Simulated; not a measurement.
# SiGe: the cost of one run

Method: DFT PBE, scalar-relativistic, plane waves, PAW.

2 further runs of the same task are left out: 1 that didn't finish, 1 set aside as unsound or not needed.

### 1 The system as given

The structure is hexagonal, space group P6_3mc (No. 186). The conventional cell has a = 3.943 Å, b = 3.943 Å, c = 6.510 Å, α = 90.00°, β = 90.00°, γ = 120.00°. Si (site symmetry 3m) is surrounded by 4 Ge at 2.42 to 2.44 Å. Around Ge (site symmetry 3m) lie 4 Si at 2.42 to 2.44 Å.

Coordinates:

```
Si Ge
1.0
     3.94297    0.00000    0.00000
    -1.97148    3.41471    0.00000
     0.00000    0.00000    6.50999
Si Ge
2 2
Direct
  0.66667 0.33333 0.87464
  0.33333 0.66667 0.37464
  0.66667 0.33333 0.50036
  0.33333 0.66667 0.00036
```

At a tolerance of 0.02 Å it has space group P6_3mc (No. 186); it has 21.91 Å³/atom, an uncorrected energy of +0.04 eV/atom over the elements.

### 2 Bands, states and charges

The input, input.yaml:

```yaml
crystal:
  lattice:
    - [3.942969115, 0.0, 0.0]
    - [-1.9714845575, 3.41471142, 0.0]
    - [0.0, 0.0, 6.5099935522]
  atoms:
    - { symbol: Si, position: [0.6666666667, 0.3333333333, 0.8746386758] }
    - { symbol: Si, position: [0.3333333333, 0.6666666667, 0.3746386758] }
    - { symbol: Ge, position: [0.6666666667, 0.3333333333, 0.5003603742] }
    - { symbol: Ge, position: [0.3333333333, 0.6666666667, 0.0003603742] }
basis:
  ecutwfc: 420
kpoints:
  mp_grid: { grid: [12, 12, 6] }
  band_path:
    path:
      - [[0.0, 0.0, 0.0], [0.5, 0.0, 0.0], [0.33333333, 0.33333333, 0.0], [0.0, 0.0, 0.0], [0.0, 0.0, 0.5], [0.5, 0.0, 0.5], [0.33333333, 0.33333333, 0.5], [0.0, 0.0, 0.5]]
      - [[0.5, 0.0, 0.5], [0.5, 0.0, 0.0]]
      - [[0.33333333, 0.33333333, 0.5], [0.33333333, 0.33333333, 0.0]]
    npoints: 14
hamiltonian:
  xc: pbe
scf:
  occupations: { method: gaussian, width: 0.02 }
  n_extra_bands: 10
output:
  forces: true
  stress: true
  eigenvalues: true
  populations: true
  dos: { projected: true, de: 0.02, nscf_kmesh: { grid: [18, 18, 9] } }
  bader: true
  write_density: true
  write_potential: true
  elf: true
  volumetric_format: npy
```

On the command line:

```
$ dft run input.yaml --threads 1 --pin off --max-ram 2560MiB --backend cpu --events-out ev --progress --plain --runs-dir out
```

**Question.** How long does this run take on 1 thread of Intel Xeon Platinum 8488C (Sapphire Rapids), shared host, and how much memory does it need?

About 86 s, with a peak of 0.58 GiB.
